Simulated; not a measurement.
# TiNi: levels at named points, part 2 of 3

The task, for TiNi: read the levels at named points of the zone under several functionals.

DFT PBEsol, scalar-relativistic, plane waves, PAW. The steps go on from the part before. Steps at another level of theory say so in their titles or inputs.

## (3) Relaxing cell and atoms

input.yaml reads:

```yaml
crystal:
  lattice:
    - [2.8837, 0.0, 0.0]
    - [0.0, 4.1062, 0.0]
    - [-0.6445746915, 0.0, 4.6226773873]
  atoms:
    - { symbol: Ti, position: [0.4113, 0.75, 0.7184] }
    - { symbol: Ti, position: [0.5887, 0.25, 0.2816] }
    - { symbol: Ni, position: [0.9613, 0.25, 0.8252] }
    - { symbol: Ni, position: [0.0387, 0.75, 0.1748] }
basis:
  ecutwfc: 420
kpoints:
  mp_grid: { grid: [14, 10, 10] }
hamiltonian:
  xc: pbesol
scf:
  occupations: { method: gaussian, width: 0.1 }
output:
  forces: true
  stress: true
  eigenvalues: true
  write_density: true
  write_potential: true
  elf: true
  volumetric_format: npy
relax:
  adjacent_minimum: "off"
  f_tol: 0.005
  max_steps: 80
  cell: { stress_tol: 0.05 }
```

On the command line:

```
$ dft run input.yaml --threads 2 --pin off --max-ram 5120MiB --backend cpu --events-out ev --progress --plain --runs-dir out
```

Output:

```text
Warning: RAYON_NUM_THREADS=2 ignored (pool sized by the plan → 2); use --threads N
Engine: dft, x86_64-unknown-linux-gnu
Pseudopotentials: kind: paw
Pseudopotential: Ti, paw, valence charge 12, recommended cutoff 420 eV (normal), Ti.paw
Pseudopotential: Ni, paw, valence charge 18, recommended cutoff 420 eV (normal), Ni.paw
Functional definition: PBEsol
  exchange = pbesol_x
  correlation = pbesol_c
Crystal: 4 atoms, lattice volume = 54.737 Å³
Basis set: ecut = 420 eV, 1059 PW (Γ), exchange–correlation on 40×60×64 points (8 copies of the dense FFT grid, shifted against one another)
Bands: 36, of which v1, the nominal top of the filled ones, is band 30 counted from 1 (29 counted from 0)
Symmetry: 4 space group operations
Space group: P21/m (ITA 11), of the structure as read, at distance tolerance 3.8e-5 Å
k-points: 432 of 1400
Non-local potential: Ti, projectors of the file, l = 0: 3, l = 1: 2, l = 2: 3, l = 3: 1
Non-local potential: Ni, projectors of the file, l = 0: 3, l = 1: 2, l = 2: 3, l = 3: 1
PAW form: soft (Blöchl's): semilocal exchange-correlation on the pseudo side does not see the compensation charge
PAW frozen core: Ti, regenerated for the run's functional, and the local potential with it (the file was generated under x = pbe(κ = 0.804, μ = 0.2195149727645171), c = pbe(β = 0.06672455060314922))
PAW frozen core: Ni, regenerated for the run's functional, and the local potential with it (the file was generated under x = pbe(κ = 0.804, μ = 0.2195149727645171), c = pbe(β = 0.06672455060314922))
PAW one-centre angular grid: Ti, 590 points (default); XC on 64 Gauss nodes
PAW one-centre angular grid: Ni, 590 points (default); XC on 64 Gauss nodes
Initial density: superposition of atomic densities (neutral atoms: chi_scale 0, normalization atom), corrected by the library's trained network
Initial wavefunctions: pseudopotential atomic-orbital guess
Functional: x = pbesol(κ = 0.804, μ = 0.12345679012345678), c = pbesol(β = 0.046)
SCF iter   1: F=—  HF=-16559.385552 eV  |F-HF|=—  |Δ(HF+E_count)|=         —  Δρ=2.03e-2  dr2=1.27e-1  ethr=1.77e-3  ⟨swp⟩=3.4  Hψ=47125  notcnv=0
preconditioner: auto → Kerker (q_TF=auto, 2.770 Å⁻¹)  [metal: Δε(μ)=0.005 eV  Ē_g=3.722 eV  σ=0.100 eV  W_gap=0.03  n_scr=20 (ndim 8)  ℏωp=26.6 eV  f_vac=0.000  D(μ)=2.92/eV (n_scr^D=26)]
SCF iter   2: F=—  HF=-16559.362730 eV  |F-HF|=—  |Δ(HF+E_count)|=   2.28e-2  Δρ=3.93e-3  dr2=7.38e-3  ethr=2.11e-4  ⟨swp⟩=2.0  Hψ=26048  notcnv=0  defer=288
SCF iter   3: F=—  HF=-16559.361160 eV  |F-HF|=—  |Δ(HF+E_count)|=   1.57e-3  Δρ=1.80e-3  dr2=1.85e-3  ethr=1.23e-5  ⟨swp⟩=1.8  Hψ=19875  notcnv=0  defer=288
SCF iter   4: F=—  HF=-16559.360794 eV  |F-HF|=—  |Δ(HF+E_count)|=   3.66e-4  Δρ=4.54e-4  dr2=1.62e-4  ethr=3.08e-6  ⟨swp⟩=2.0  Hψ=21404  notcnv=0  defer=288
SCF iter   5: F=—  HF=-16559.360777 eV  |F-HF|=—  |Δ(HF+E_count)|=   1.68e-5  Δρ=2.44e-4  dr2=3.08e-5  ethr=2.70e-7  ⟨swp⟩=2.2  Hψ=23993  notcnv=0  defer=288
SCF iter   6: F=—  HF=-16559.360775 eV  |F-HF|=—  |Δ(HF+E_count)|=   2.57e-6  Δρ=6.48e-5  dr2=1.47e-6  ethr=5.14e-8  ⟨swp⟩=2.0  Hψ=21138  notcnv=0  defer=288
SCF iter   7: F=-16559.360775 eV  HF=-16559.360775 eV  |F-HF|=5.07e-8  |Δ(HF+E_count)|=   3.04e-8  Δρ=1.00e-5  dr2=6.34e-8  ethr=1.67e-10  ⟨swp⟩=9.3  Hψ=106510  notcnv=0
SCF 1 converged in 7 iterations: F = -16559.360775 eV  dr2 = 6.34e-8
relax step   1: F+E_penalty+E_count = -16559.36077484 eV  Δ(F+E_penalty+E_count) = +0.000e0 eV  max|allowed force component| = 1.263e-1 eV/Å  Δτ_max = 0.0000 Å  P = -5.849 GPa  Ω = 54.737 Å³  (7 SCF iters, dr2 threshold 1.00e-7 eV, accepted)
Crystal: 4 atoms, lattice volume = 52.715 Å³
Basis set: ecut = 420 eV, 1043 PW (Γ), exchange–correlation on 40×60×64 points (8 copies of the dense FFT grid, shifted against one another)
Initial density: handed on by an earlier stage of this run
Initial wavefunctions: those handed on with the density
iter 1 solved again at ethr=1.54e-4 eV; its pass at ethr=3.10e-3 eV (dr2=9.27e-2 eV) is discarded
SCF iter   1: F=—  HF=-16559.407509 eV  |F-HF|=—  |Δ(HF+E_count)|=         —  Δρ=1.44e-2  dr2=9.31e-2  ethr=1.54e-4  ⟨swp⟩=1.0  Hψ=75851  notcnv=0
preconditioner: auto → Kerker (q_TF=auto, 2.788 Å⁻¹)  [metal: Δε(μ)=0.004 eV  Ē_g=3.818 eV  σ=0.100 eV  W_gap=0.02  n_scr=20 (ndim 8)  ℏωp=27.1 eV  f_vac=0.000  D(μ)=3.26/eV (n_scr^D=36)]
SCF iter   2: F=—  HF=-16559.401353 eV  |F-HF|=—  |Δ(HF+E_count)|=   6.16e-3  Δρ=3.78e-3  dr2=9.94e-3  ethr=1.54e-4  ⟨swp⟩=1.7  Hψ=16001  notcnv=0
SCF iter   3: F=—  HF=-16559.400389 eV  |F-HF|=—  |Δ(HF+E_count)|=   9.64e-4  Δρ=1.38e-3  dr2=1.59e-3  ethr=1.66e-5  ⟨swp⟩=1.0  Hψ=15553  notcnv=0
SCF iter   4: F=—  HF=-16559.400263 eV  |F-HF|=—  |Δ(HF+E_count)|=   1.26e-4  Δρ=4.47e-4  dr2=9.64e-5  ethr=2.65e-6  ⟨swp⟩=2.3  Hψ=19278  notcnv=0
SCF iter   5: F=—  HF=-16559.400251 eV  |F-HF|=—  |Δ(HF+E_count)|=   1.23e-5  Δρ=6.86e-5  dr2=4.62e-6  ethr=1.61e-7  ⟨swp⟩=2.0  Hψ=21366  notcnv=0
SCF iter   6: F=—  HF=-16559.400251 eV  |F-HF|=—  |Δ(HF+E_count)|=   4.74e-7  Δρ=2.71e-5  dr2=5.97e-7  ethr=6.67e-10  ⟨swp⟩=10.3  Hψ=135657  notcnv=0
SCF iter   7: F=-16559.400250 eV  HF=-16559.400250 eV  |F-HF|=1.80e-8  |Δ(HF+E_count)|=   1.37e-7  Δρ=7.78e-6  dr2=3.10e-8  ethr=6.67e-10  ⟨swp⟩=8.5  Hψ=103824  notcnv=0
SCF 2 converged in 7 iterations: F = -16559.400250 eV  dr2 = 3.10e-8
relax step   2: F+E_penalty+E_count = -16559.40025043 eV  Δ(F+E_penalty+E_count) = -3.948e-2 eV  max|allowed force component| = 9.434e-2 eV/Å  Δτ_max = 0.0210 Å  P = +0.004 GPa  Ω = 52.715 Å³  energy of the carried Pulay correction = +4.136e-4 eV  (7 SCF iters, dr2 threshold 4.00e-7 eV, accepted)
Crystal: 4 atoms, lattice volume = 52.799 Å³
iter 1 solved again at ethr=7.73e-6 eV; its pass at ethr=3.10e-3 eV (dr2=4.64e-3 eV) is discarded
SCF iter   1: F=—  HF=-16559.405704 eV  |F-HF|=—  |Δ(HF+E_count)|=         —  Δρ=2.58e-3  dr2=4.45e-3  ethr=7.73e-6  ⟨swp⟩=1.8  Hψ=74234  notcnv=0
preconditioner: auto → Kerker (q_TF=auto, 2.787 Å⁻¹)  [metal: Δε(μ)=0.002 eV  Ē_g=3.862 eV  σ=0.100 eV  W_gap=0.01  n_scr=20 (ndim 8)  ℏωp=27.0 eV  f_vac=0.000  D(μ)=2.80/eV (n_scr^D=24)]
SCF iter   2: F=—  HF=-16559.405348 eV  |F-HF|=—  |Δ(HF+E_count)|=   3.56e-4  Δρ=1.23e-3  dr2=1.37e-3  ethr=7.42e-6  ⟨swp⟩=1.0  Hψ=15552  notcnv=0
SCF iter   3: F=—  HF=-16559.405123 eV  |F-HF|=—  |Δ(HF+E_count)|=   2.25e-4  Δρ=4.63e-4  dr2=1.49e-4  ethr=2.28e-6  ⟨swp⟩=2.2  Hψ=21592  notcnv=0
SCF iter   4: F=—  HF=-16559.405083 eV  |F-HF|=—  |Δ(HF+E_count)|=   4.01e-5  Δρ=1.97e-4  dr2=1.58e-5  ethr=2.49e-7  ⟨swp⟩=2.0  Hψ=22521  notcnv=0
SCF iter   5: F=—  HF=-16559.405081 eV  |F-HF|=—  |Δ(HF+E_count)|=   2.44e-6  Δρ=3.45e-5  dr2=7.24e-7  ethr=2.64e-8  ⟨swp⟩=2.2  Hψ=21758  notcnv=0
SCF iter   6: F=-16559.405081 eV  HF=-16559.405081 eV  |F-HF|=1.78e-8  |Δ(HF+E_count)|=   1.30e-7  Δρ=8.77e-6  dr2=3.96e-8  ethr=6.67e-10  ⟨swp⟩=9.1  Hψ=117085  notcnv=0
SCF 3 converged in 6 iterations: F = -16559.405081 eV  dr2 = 3.96e-8
relax step   3: F+E_penalty+E_count = -16559.40508074 eV  Δ(F+E_penalty+E_count) = -4.830e-3 eV  max|allowed force component| = 4.228e-2 eV/Å  Δτ_max = 0.0140 Å  P = +0.089 GPa  Ω = 52.799 Å³  energy of the carried Pulay correction = +3.961e-4 eV  (6 SCF iters, dr2 threshold 4.00e-7 eV, accepted)
[... from here on, the SCF cycles and remarks between the steps are left out ...]
relax step   4: F+E_penalty+E_count = -16559.41052728 eV  Δ(F+E_penalty+E_count) = -5.447e-3 eV  max|allowed force component| = 1.200e-1 eV/Å  Δτ_max = 0.0364 Å  P = +0.141 GPa  Ω = 53.048 Å³  energy of the carried Pulay correction = +3.444e-4 eV  (6 SCF iters, dr2 threshold 4.00e-7 eV, accepted)
relax step   5: F+E_penalty+E_count = -16559.41239164 eV  Δ(F+E_penalty+E_count) = -1.864e-3 eV  max|allowed force component| = 6.556e-2 eV/Å  Δτ_max = 0.0094 Å  P = +0.172 GPa  Ω = 53.014 Å³  energy of the carried Pulay correction = +3.513e-4 eV  (6 SCF iters, dr2 threshold 4.00e-7 eV, accepted)
relax step   6: F+E_penalty+E_count = -16559.41294555 eV  Δ(F+E_penalty+E_count) = -5.539e-4 eV  max|allowed force component| = 5.281e-2 eV/Å  Δτ_max = 0.0197 Å  P = -0.154 GPa  Ω = 53.072 Å³  energy of the carried Pulay correction = +3.393e-4 eV  (6 SCF iters, dr2 threshold 3.34e-7 eV, accepted)
relax step   7: F+E_penalty+E_count = -16559.41370895 eV  Δ(F+E_penalty+E_count) = -7.634e-4 eV  max|allowed force component| = 5.071e-3 eV/Å  Δτ_max = 0.0070 Å  P = -0.014 GPa  Ω = 53.078 Å³  energy of the carried Pulay correction = +3.381e-4 eV  (6 SCF iters, dr2 threshold 4.00e-7 eV, accepted)
relax step   8: F+E_penalty+E_count = -16559.41372993 eV  Δ(F+E_penalty+E_count) = -2.098e-5 eV  max|allowed force component| = 4.801e-4 eV/Å  Δτ_max = 0.0023 Å  P = -0.001 GPa  Ω = 53.080 Å³  energy of the carried Pulay correction = +3.378e-4 eV  (6 SCF iters, dr2 threshold 1.61e-9 eV, accepted)
relax step   9: F+E_penalty+E_count = -16559.41346672 eV  Δ(F+E_penalty+E_count) = +2.632e-4 eV  max|allowed force component| = 4.271e-4 eV/Å  Δτ_max = 0.0000 Å  P = +0.019 GPa  Ω = 53.080 Å³  stress off target by 5.62e-2 GPa  SCF on the basis re-selected at this cell (its energy is not comparable with the rows above)  (6 SCF iters)
relax step  10: F+E_penalty+E_count = -16559.41349926 eV  Δ(F+E_penalty+E_count) = -3.254e-5 eV  max|allowed force component| = 9.519e-4 eV/Å  Δτ_max = 0.0038 Å  P = +0.001 GPa  Ω = 53.093 Å³  energy of the carried Pulay correction = -1.781e-6 eV  (6 SCF iters, dr2 threshold 7.90e-9 eV, accepted)
relax step  11: F+E_penalty+E_count = -16559.41351174 eV  Δ(F+E_penalty+E_count) = -1.248e-5 eV  max|allowed force component| = 3.662e-4 eV/Å  Δτ_max = 0.0038 Å  P = +0.005 GPa  Ω = 53.099 Å³  energy of the carried Pulay correction = -1.926e-6 eV  (8 SCF iters, accepted)
iter 1 solved again at ethr=3.16e-8 eV; its pass at ethr=3.10e-3 eV (dr2=1.90e-5 eV) is discarded
SCF iter   1: F=—  HF=-16559.413518 eV  |F-HF|=—  |Δ(HF+E_count)|=         —  Δρ=1.46e-4  dr2=2.34e-7  ethr=3.16e-8  ⟨swp⟩=3.0  Hψ=95076  notcnv=0
preconditioner: auto → Kerker (q_TF=auto, 2.784 Å⁻¹)  [metal: Δε(μ)=0.003 eV  Ē_g=3.863 eV  σ=0.100 eV  W_gap=0.02  n_scr=18 (ndim 8)  ℏωp=27.0 eV  f_vac=0.000  D(μ)=2.58/eV (n_scr^D=24)]
SCF iter   2: F=—  HF=-16559.413516 eV  |F-HF|=—  |Δ(HF+E_count)|=   2.18e-6  Δρ=7.43e-5  dr2=6.12e-8  ethr=3.91e-10  ⟨swp⟩=1.9  Hψ=16218  notcnv=0
SCF iter   3: F=—  HF=-16559.413517 eV  |F-HF|=—  |Δ(HF+E_count)|=   4.46e-7  Δρ=1.58e-6  dr2=7.26e-10  ethr=1.02e-10  ⟨swp⟩=1.0  Hψ=15552  notcnv=0
iter 4 did not close the SCF: its close was put off for the readings that it lacked (scf_convergence_deferred on its scf_iter line)
SCF iter   4: F=-16559.413517 eV  HF=-16559.413517 eV  |F-HF|=3.64e-12  |Δ(HF+E_count)|=  1.31e-10  Δρ=2.18e-7  dr2=9.50e-12  ethr=1.21e-12  ⟨swp⟩=2.0  Hψ=23557  notcnv=0
iter 5 did not close the SCF: its close was put off for the readings that it lacked (scf_convergence_deferred on its scf_iter line)
SCF iter   5: F=-16559.413517 eV  HF=-16559.413517 eV  |F-HF|=7.28e-12  |Δ(HF+E_count)|=  7.28e-12  Δρ=8.62e-8  dr2=2.11e-12  ethr=1.00e-12  ⟨swp⟩=1.0  Hψ=15552  notcnv=0
iter 6 did not close the SCF: its close was put off for the readings that it lacked (scf_convergence_deferred on its scf_iter line)
SCF iter   6: F=-16559.413517 eV  HF=-16559.413517 eV  |F-HF|=3.64e-12  |Δ(HF+E_count)|=    0.00e0  Δρ=2.29e-8  dr2=2.38e-13  ethr=1.00e-12  ⟨swp⟩=1.0  Hψ=15552  notcnv=0
iter 7 did not close the SCF: its close was put off for the readings that it lacked (scf_convergence_deferred on its scf_iter line)
SCF iter   7: F=-16559.413517 eV  HF=-16559.413517 eV  |F-HF|=3.64e-12  |Δ(HF+E_count)|=  3.64e-12  Δρ=4.45e-9  dr2=8.73e-15  ethr=1.00e-12  ⟨swp⟩=1.0  Hψ=15552  notcnv=0
SCF iter   8: F=-16559.413517 eV  HF=-16559.413517 eV  |F-HF|=3.64e-12  |Δ(HF+E_count)|=  7.28e-12  Δρ=2.80e-9  dr2=2.65e-15  ethr=1.00e-12  ⟨swp⟩=2.7  Hψ=46576  notcnv=0
SCF 12 converged in 8 iterations: F = -16559.413517 eV  dr2 = 2.65e-15
relax step  12: F+E_penalty+E_count = -16559.41351675 eV  Δ(F+E_penalty+E_count) = -5.011e-6 eV  max|allowed force component| = 3.636e-4 eV/Å  Δτ_max = 0.0000 Å  P = +0.005 GPa  Ω = 53.099 Å³  stress off target by 9.93e-3 GPa  SCF on the basis re-selected at this cell (its energy is not comparable with the rows above)  (8 SCF iters)
basis re-selected at this cell: Δ(F+E_penalty+E_count) = -5.011e-6 eV, ΔP = +0.000 GPa vs the last step (what re-selecting the basis moved, of the pressure what is left beyond the Pulay correction that the steps carried, after the strain that the cell walked since its last selection, with what the two solves' SCF thresholds leave and, on support functions, any second-order correction that the steps lacked; it is no measure of the basis error at this ecutwfc). This SCF's stress stands 9.93e-3 GPa from its target on what of the cell is left free (relax.cell.stress_tol is 5.00e-2 GPa) and its largest allowed force component is 3.64e-4 eV/Å (relax.f_tol is 5.00e-3 eV/Å): within both
SCF converged after 8 iterations
Free energy (F): -16559.413517 eV
Harris-Foulkes:  -16559.413517 eV  (|F-HF|=3.64e-12)
Internal energy: -16559.400629 eV  (E = F + TS)
E sigma→0 (E₀):  -16559.407073 eV
Entropy (-TS):   -0.012888 eV (-3.222 meV/atom)
Fermi energy:    16.324178 eV
--- Per-component energies (eV) ---
  E_band       = -896.906183
  E_kinetic    = 1114.905127
  E_local      = -9399.050569  (includes V_loc(G=0)·N_el)
  E_nonlocal   = 1282.343153
  E_hartree    = 3974.586085
  E_xc         = -365.666545
  E_vxc        = -466.061530  (∫ρ·V_xc dr)
  E_paw        = -5229.170040  (= ΣΔE_a)
  E_vpaw       = -1378.215697  (= ΣTr[D̂ρ^β])
  E_aug_tail   = 0.001158  (compensation charges beyond the density's cutoff)
  E_ewald      = -7938.022345
  E_core_change = 0.673346  (= ΣΔE_core)
  E_smearing   = -0.012888  (= −TS)
  E_closure    = 0.000000  (closes the sum)
  Σ components = -16559.413517   (vs F -16559.413517, Δ=0.00e0)
--- Forces (eV/Å), atoms counted from 1 ---
  atom   1  Ti    -0.00015868    -0.00000000    -0.00005852
  atom   2  Ti     0.00015868     0.00000000     0.00005852
  atom   3  Ni    -0.00005080    -0.00000000    -0.00036358
  atom   4  Ni     0.00005080     0.00000000     0.00036358
  max |Σ_I F_I| component: 5.42e-20 eV/Å
--- Stress (GPa, compression-positive) ---
        0.002680      -0.000000      -0.003860
       -0.000000       0.003985       0.000000
       -0.003860       0.000000       0.007870
  P = ⅓ Tr σ = 0.0048 GPa (0.048 kbar)
--- Band table (eV; the first three rows and the last of 432) ---
  k-point 0: bands = ["-87.0073", "-86.9984", "-47.6221", "-47.5666", "-47.5506", "-47.5194", "-47.4786", "-47.4704", "-40.4198", "-40.3755", "-16.8594", "-16.8286", "-16.7011", "-16.6330", "-16.6047", "-16.5807", "8.5169", "12.0873", "12.4268", "12.5018", "12.6649", "13.6541", "14.0414", "14.1497", "14.2354", "14.6039", "14.6153", "14.6781", "15.7907", "16.5198", "16.7741", "16.8355", "17.9160", "18.2158", "18.3741", "18.7861"]
  k-point 1: bands = ["-87.0073", "-86.9984", "-47.6221", "-47.5666", "-47.5505", "-47.5196", "-47.4786", "-47.4704", "-40.4189", "-40.3762", "-16.8568", "-16.8249", "-16.7038", "-16.6383", "-16.6053", "-16.5800", "8.5971", "12.1138", "12.3616", "12.5377", "12.6472", "13.6448", "13.9836", "14.1497", "14.2442", "14.5177", "14.6385", "14.6705", "15.7569", "16.5065", "16.7642", "16.8508", "17.6374", "18.2434", "18.4273", "18.7909"]
  k-point 2: bands = ["-87.0073", "-86.9984", "-47.6221", "-47.5667", "-47.5504", "-47.5199", "-47.4787", "-47.4704", "-40.4164", "-40.3781", "-16.8497", "-16.8143", "-16.7112", "-16.6532", "-16.6066", "-16.5782", "8.8321", "12.0382", "12.2959", "12.6121", "12.6410", "13.6219", "13.8291", "14.1089", "14.2657", "14.4788", "14.5214", "14.6625", "15.6928", "16.4853", "16.7153", "16.8956", "17.2793", "18.3119", "18.5382", "18.6616"]
  k-point 431: bands = ["-87.0016", "-87.0016", "-47.6022", "-47.6022", "-47.5243", "-47.5243", "-47.4949", "-47.4949", "-40.3520", "-40.3520", "-16.9870", "-16.9870", "-16.7863", "-16.7863", "-16.6389", "-16.6389", "12.0781", "12.0781", "12.5006", "12.5006", "13.5269", "13.5269", "13.6722", "13.6722", "14.6387", "14.6387", "15.5110", "15.5110", "16.2392", "16.2392", "16.6191", "16.6191", "16.9496", "16.9496", "18.7739", "18.7739"]
--- Relaxed structure (10 steps of the walk, 10 accepted, 2 SCFs on fresh bases) ---
  F+E_penalty+E_count = -16559.41351675 eV   max|allowed force component| = 3.636e-4 eV/Å   (the final SCF, on the basis selected at the relaxed cell)
  cell:  # Å, volume = 53.0987 Å³
    - [2.8898013606203548, 0.0, -0.11047747861681209]
    - [0.0, 3.978928797945543, 0.0]
    - [-0.8230379591240427, 0.0, 4.649420133921502]
  atoms:
    - { symbol: Ti, position: [0.38672284831162174, 0.7499999999999999, 0.7154252761523976] }
    - { symbol: Ti, position: [0.6132771516883782, 0.25, 0.28457472384760246] }
    - { symbol: Ni, position: [0.9370104891278079, 0.25, 0.8293757309093998] }
    - { symbol: Ni, position: [0.06298951087219223, 0.7499999999999999, 0.17062426909060052] }
```

Run time: 4.5 min. Hardware: 2 threads of Intel Xeon at 2.70GHz, shared host; peak memory 0.92 GiB.

Relaxation path:

```csv
step,E - E(step 1) (eV/cell),largest force component (eV/Å),pressure (GPa),volume (Å³)
1,0.0000,0.1263,-5.85,54.74
2,-0.0395,0.0943,0.00,52.71
3,-0.0443,0.0423,0.09,52.80
4,-0.0498,0.1200,0.14,53.05
5,-0.0516,0.0656,0.17,53.01
6,-0.0522,0.0528,-0.15,53.07
7,-0.0529,0.0051,-0.01,53.08
8,-0.0530,0.0005,0.00,53.08
9,-0.0527,0.0004,0.02,53.08
10,-0.0527,0.0010,0.00,53.09
11,-0.0527,0.0004,0.00,53.10
12,-0.0527,0.0004,0.00,53.10
```

Step 1 is the start. Steps 9, 12 each repeat the geometry before them on a plane-wave basis chosen anew, so the energy can jump there without any move.

|  | before | after | change |
| --- | --- | --- | --- |
| a (Å) | 2.884 | 2.892 | +0.3 % |
| b (Å) | 4.106 | 3.979 | -3.1 % |
| c (Å) | 4.667 | 4.722 | +1.2 % |
| β (°) | 97.94 | 102.23 | +4.4 % |
| volume (Å³/atom) | 13.68 | 13.27 | -3.0 % |
| shortest distance (Å) | 2.515 | 2.497 | -0.7 % |
| space group (0.01 Å) | P2_1/m | P2_1/m | same |

Forces and stress were held to the start's 4 operations: a distortion of lower symmetry was not tested.

Density in a lattice plane of the grid's cell (edges 2.89 and 4.72 Å, at 0.250 of the third edge), which holds Ti and Ni.

Values in e/Å³, 12 rows by 8 columns:
```
13.92  3.90  0.65  0.27  0.23  0.38  1.66  8.83
44.91  6.62  0.69  0.26  0.26  0.68  6.81 42.98
11.06  1.81  0.36  0.22  0.26  0.68  4.63 16.66
 0.87  0.36  0.21  0.18  0.22  0.38  0.85  1.39
 0.26  0.19  0.16  0.16  0.20  0.27  0.34  0.33
 0.18  0.15  0.14  0.15  0.24  0.39  0.42  0.28
 0.19  0.14  0.15  0.30  1.40  3.18  2.54  0.67
 0.23  0.16  0.23  1.42  6.44  9.36  6.92  1.55
 0.23  0.20  0.34  2.48  8.02  9.68  6.07  1.03
 0.24  0.24  0.32  1.24  3.80  4.09  1.55  0.37
 0.32  0.31  0.29  0.35  0.49  0.46  0.34  0.32
 1.13  0.72  0.38  0.25  0.22  0.26  0.42  0.78
```
Columns run along the first of these edges and rows up along the second, over one cell in 8 and 12 even steps from the bottom left corner. Atoms in the plane (fractional): Ti at (0.61, 0.28), Ni at (0.94, 0.83).

ELF in the same plane.

Ten even steps from ' ' (0.05) to '@' (0.68):
```
==----::::--======--------==
##++--::::--====--::::==++##
@@**--::::--====::::--++%%@@
%%++--::::--==--::::--++%%@@
++--::..::====--::::--==****
--::..::--++++==::::::--====
::::::--++++**++==--::::::::
----==++****++++++==--------
==++++++++====--------------
::--====--::......::::::..::
  ::::::..  ..--++****++::  
    ....  ..==##%%%%@@%%++..
    ..    --##%%++==**@@##::
  ....  ..++%%++    --%%##::
..::::..::**%%==  ..++%%++..
::==--....++%%%%####%%**::..
++++==::..--**%%@@%%**--..::
++++==--::..--====--::::--==
----------::........::------
::::::::------::--------::::
```
Columns run along the first of these edges and rows up along the second, over one cell in 14 and 20 even steps from the bottom left corner. Atoms in the plane (fractional): Ti at (0.61, 0.28), Ni at (0.94, 0.83).

Both are smooth fields of the valence electrons: close to the nuclei they are not physical.

Maxima of ELF outside the ion cores: 0.53 beside Ni, off the lines to its neighbours, 1.4 Å from Ni; 0.47 between the atoms, 1.4 Å from Ni.

[end of part 2 of 3]
